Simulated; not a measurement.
# C4H7FSi: inputs that go wrong

Aim: try 3 inputs for C4H7FSi as typed, read how each ends, and find what has to change.

The runs use an electronic-structure code, Gaussian basis; the settings change from run to run.

## 1. The geometry

An earlier PBE0-D4 in a triple-zeta def2 set relaxation fixed the geometry.

SMILES `C=C[SiH](F)C=C`, 13 atoms, charge 0, spin multiplicity 1.

Atoms are counted from 1 here; the program's logs count them from 0.

Bond lengths: C1–C2 1.331 Å, C1–H7 1.087 Å, C1–H8 1.087 Å, C2–Si3 1.850 Å, C2–H9 1.089 Å, Si3–F4 1.606 Å, Si3–C5 1.852 Å, Si3–H10 1.486 Å, C5–C6 1.331 Å, C5–H11 1.089 Å, C6–H12 1.087 Å, C6–H13 1.087 Å. Angles: C2–C1–H7 122.5°, C2–C1–H8 121.5°, H7–C1–H8 116.0°, C1–C2–Si3 121.7°, C1–C2–H9 118.4°, Si3–C2–H9 119.8°, C2–Si3–F4 110.0°, C2–Si3–C5 111.7°, C2–Si3–H10 108.9°, F4–Si3–C5 107.5°, F4–Si3–H10 106.7°, C5–Si3–H10 111.8°, Si3–C5–C6 122.8°, Si3–C5–H11 118.9°, C6–C5–H11 118.3°, C5–C6–H12 121.7°, C5–C6–H13 122.3°, H12–C6–H13 116.0°.

## 2. Try 1

File in.yaml:

```yaml
crystal:
  periodic: [false, false, false]
  atoms:
    - {symbol: C, position_ang: [0.831417, 0.621715, -2.074856]}
    - {symbol: C, position_ang: [-0.131464, 0.682763, -1.158170]}
    - {symbol: Si, position_ang: [-0.695500, -0.819942, -0.238570]}
    - {symbol: F, position_ang: [-2.266891, -1.051681, -0.474232]}
    - {symbol: C, position_ang: [-0.423872, -0.650344, 1.585337]}
    - {symbol: C, position_ang: [0.339071, 0.302776, 2.114790]}
    - {symbol: H, position_ang: [1.183346, 1.499289, -2.610385]}
    - {symbol: H, position_ang: [1.312030, -0.318413, -2.332934]}
    - {symbol: H, position_ang: [-0.581123, 1.650784, -0.941979]}
    - {symbol: H, position_ang: [0.000245, -2.010972, -0.792011]}
    - {symbol: H, position_ang: [-0.889997, -1.370299, 2.257052]}
    - {symbol: H, position_ang: [0.833185, 1.047216, 1.496018]}
    - {symbol: H, position_ang: [0.509953, 0.382408, 3.184839]}
basis:
  gaussian: {orbitals: "6-31++G**"}
total_charge: 1
magnetization: {spin_polarized: true, initial_magnetization: 1}
hamiltonian: {xc: {name: HF}}
correlation: {method: mp2, frozen_orbitals: {C: 9}}
```

Started as:

```sh
$ dft run in.yaml --threads 4 --pin off --events-out ev --progress --plain --max-ram 10444MiB
```

Standard output:

```text
Functional definition: HF
  name "HF"
  cite "Fock, Z. Phys. 61, 126 (1930) doi:10.1007/BF01340294"
  parent pbe
  exchange = exact_x
  correlation = 0
Error: "frozen_orbitals" has no count for Si
```

It took 0.05 s on 4 threads of Arm Neoverse V2, shared host.

Diagnosis: The program refused the input. Frozen orbitals are typed for one element alone, and the program wants a count for each. It also asks for charge 1 and multiplicity 2, another species or state than the molecule above. To mend it, leave frozen_orbitals out, or give every element a count that its core really has, and set charge and spin to those of the species named.

## 3. Try 2

File in.yaml:

```yaml
crystal:
  periodic: [false, false, false]
  atoms:
    - {symbol: C, position_ang: [0.926175, 0.520269, -2.010576]}
    - {symbol: C, position_ang: [-0.242633, 0.693301, -1.090082]}
    - {symbol: Si, position_ang: [-0.684222, -0.901951, -0.249684]}
    - {symbol: F, position_ang: [-2.265512, -1.050951, -0.447728]}
    - {symbol: C, position_ang: [-0.388978, -0.465839, 1.705517]}
    - {symbol: C, position_ang: [0.428675, 0.253866, 2.059606]}
    - {symbol: H, position_ang: [1.023315, 1.473217, -2.508885]}
    - {symbol: H, position_ang: [1.263810, -0.359893, -2.392945]}
    - {symbol: H, position_ang: [-0.535714, 1.601418, -0.984175]}
    - {symbol: H, position_ang: [-0.156040, -2.104004, -0.835427]}
    - {symbol: H, position_ang: [-1.031856, -1.262858, 2.213838]}
    - {symbol: H, position_ang: [0.834142, 0.979406, 1.417720]}
    - {symbol: H, position_ang: [0.527428, 0.595855, 3.237739]}
basis:
  gaussian: {orbitals: 6-31G, nuclear_model: gaussian}
hamiltonian: {xc: {name: B97}}
relax: {f_tol: 0.001, max_steps: 2}
```

Same command.

Standard output:

```text
Functional definition: B97
  name "B97"
  cite "Becke, J. Chem. Phys. 107, 8554 (1997) doi:10.1063/1.475007"
  parameter cx = 0.1943
  parameter cx0 = 0.8094
  parameter cx1 = 0.5073
  parameter cx2 = 0.7481
  parameter css0 = 0.1737
  parameter css1 = 2.3487
  parameter css2 = -2.4868
  parameter cos0 = 0.9454
  parameter cos1 = 0.7471
  parameter cos2 = -4.5961
  exchange = spin_sum(e_x_unif_s*poly(b97_u_x, cx0, cx1, cx2)) + cx*exact_x
  correlation = spin_sum(e_c_pw_same_spin*poly(b97_u_same, css0, css1, css2))
      + integral(e_c_pw_opposite_spin*poly(b97_u_opposite, cos0, cos1, cos2))
1024 factors; integrals over basis functions are off by at most 1.9e-4 eV
mean field evaluation 1: about -14837.8353 eV, gradient 5.9e1 eV
mean field evaluation 2: about -14833.2083 eV, gradient 7.3e1 eV
mean field evaluation 4: about -14846.2859 eV, gradient 6.3e0 eV
mean field evaluation 8: about -14846.3816 eV, gradient 3.4e-1 eV
mean field evaluation 16: about -14846.3819 eV, gradient 5.8e-5 eV
mean field -14846.38187831 eV, -545.5944707887 hartree, gradient 5.8e-5 eV, S^2 0.000000; 0 other end points of the search recorded, 0 dependent functions left out
the calculation of the forces begins
reference -14846.38190099 eV, -545.5944716224 hartree; 27, 27 occupied and 45, 45 virtual orbitals, 1024 factors
relax step   1: F+E_penalty+E_count = -14846.38187831 eV  Δ(F+E_penalty+E_count) = +0.000e0 eV  max|allowed force component| = 1.631e1 eV/Å  Δτ_max = 0.0000 Å  (26 SCF iters, accepted)
these checks for a lower state are left out or cut short: starts, cluster_reference, orbital_swaps, neighbouring_geometries, increment
1024 factors; integrals over basis functions are off by at most 2.1e-4 eV
mean field -14850.13201492 eV, -545.7322857673 hartree, gradient 4.0e-5 eV, S^2 0.000000; 0 other end points of the search recorded, 0 dependent functions left out
the calculation of the forces begins
reference -14850.13203775 eV, -545.7322866061 hartree; 27, 27 occupied and 45, 45 virtual orbitals, 1024 factors
relax step   2: F+E_penalty+E_count = -14850.13201492 eV  Δ(F+E_penalty+E_count) = -3.750e0 eV  max|allowed force component| = 2.622e0 eV/Å  Δτ_max = 0.1947 Å  (29 SCF iters, accepted)
Error: geometry relaxation did not converge after 2 steps: max|allowed force component| = 2.62e0 eV/Å (threshold 1.0e-3). Raise `relax.max_steps` over both its present limit and 2, loosen `relax.f_tol`, or start from a geometry closer to equilibrium. Where this run's directory can be resumed (`checkpoint.write`), a resume goes on for up to `relax.max_steps` more
```

Run time: 4.3 s. Hardware: 4 threads of Arm Neoverse V2, shared host.

Diagnosis: The run did not converge. The relaxation is allowed too few steps for its threshold. The start was also shaken off the relaxed geometry, so there is far to go. Cure: raise relax.max_steps.

## 4. Try 3

File in.yaml:

```yaml
crystal:
  periodic: [false, false, false]
  atoms:
    - {symbol: C, position_ang: [0.942696, 0.576155, -2.067213]}
    - {symbol: C, position_ang: [-0.090309, 0.712967, -1.138604]}
    - {symbol: Si, position_ang: [-0.542055, -0.842662, -0.306323]}
    - {symbol: F, position_ang: [-2.370038, -1.042518, -0.457216]}
    - {symbol: C, position_ang: [-0.508720, -0.670086, 1.736736]}
    - {symbol: C, position_ang: [0.237137, 0.281816, 2.111269]}
    - {symbol: H, position_ang: [1.360014, 1.500286, -2.710893]}
    - {symbol: H, position_ang: [1.232851, -0.401009, -2.322219]}
    - {symbol: H, position_ang: [-0.637637, 1.720075, -0.845341]}
    - {symbol: H, position_ang: [-0.097049, -1.959239, -0.880492]}
    - {symbol: H, position_ang: [-0.841792, -1.476815, 2.287027]}
    - {symbol: H, position_ang: [0.731257, 0.928115, 1.449841]}
    - {symbol: H, position_ang: [0.462257, 0.348284, 3.140609]}
basis:
  gaussian: {orbitals: def2-mTZVPP, point_charges: [{charge: -1.00, position_ang: [5.265, 0.651, -0.837]}]}
hamiltonian: {xc: {name: M06-2X}}
output: {forces: true}
```

The command is unchanged.

Standard output:

```text
Error: YAML parse error: error: line 19 column 19: hamiltonian.xc: no functional is named "M06-2X"; the names, which are not case-sensitive, are SVWN5, SPW92, PBE, PBE0, PBEsol, revPBE, revPBE0, RPBE, rPW86-PBE, HSE06, wPBEh, LC-wPBE, HISS, HF, BLYP, B3LYP, B3LYP5, BHLYP, CAM-B3LYP, r2SCAN, r2SCANh, r2SCAN0, r2SCAN50, B97, wB97, wB97X, wB97X-V, B97M-V, wB97M-V, B2PLYP, B2GP-PLYP, PBE0-DH, PBE-QIDH
  --> <input>:19:19
   |
17 | basis:
18 |   gaussian: {orbitals: def2-mTZVPP, point_charges: [{charge: -1.00, position_ang: […
19 | hamiltonian: {xc: {name: M06-2X}}
   |                   ^ hamiltonian.xc: no functional is named "M06-2X"; the names, which are not case-sensitive, are SVWN5, SPW92, PBE, PBE0, PBEsol, revPBE, revPBE0, RPBE, rPW86-PBE, HSE06, wPBEh, LC-wPBE, HISS, HF, BLYP, B3LYP, B3LYP5, BHLYP, CAM-B3LYP, r2SCAN, r2SCANh, r2SCAN0, r2SCAN50, B97, wB97, wB97X, wB97X-V, B97M-V, wB97M-V, B2PLYP, B2GP-PLYP, PBE0-DH, PBE-QIDH
20 | output: {forces: true}
   |
```

Wall time 0.05 s (4 threads of Arm Neoverse V2, shared host).

Diagnosis: Refused before any calculation. The method's name isn't one that the program takes here. Its coordinates are also moved off the relaxed structure (shortest distance 1.03 Å, against 1.09 Å), and have to be restored too. Cure: name a functional that the program knows, and remove the point charge.

## 5. Summary

```tsv
try	level	ended	cause	time
1	MP2/6-31++G**	refused	frozen orbitals are typed for one element alone, and the program wants a count for each	0.05 s
2	B97/6-31G	not converged	the relaxation is allowed too few steps for its threshold	4.3 s
3	M06-2X/def2-mTZVPP	refused	the method's name isn't one that the program takes here	0.05 s
```

2 refused, 1 not converged. A refusal costs next to no computing time.
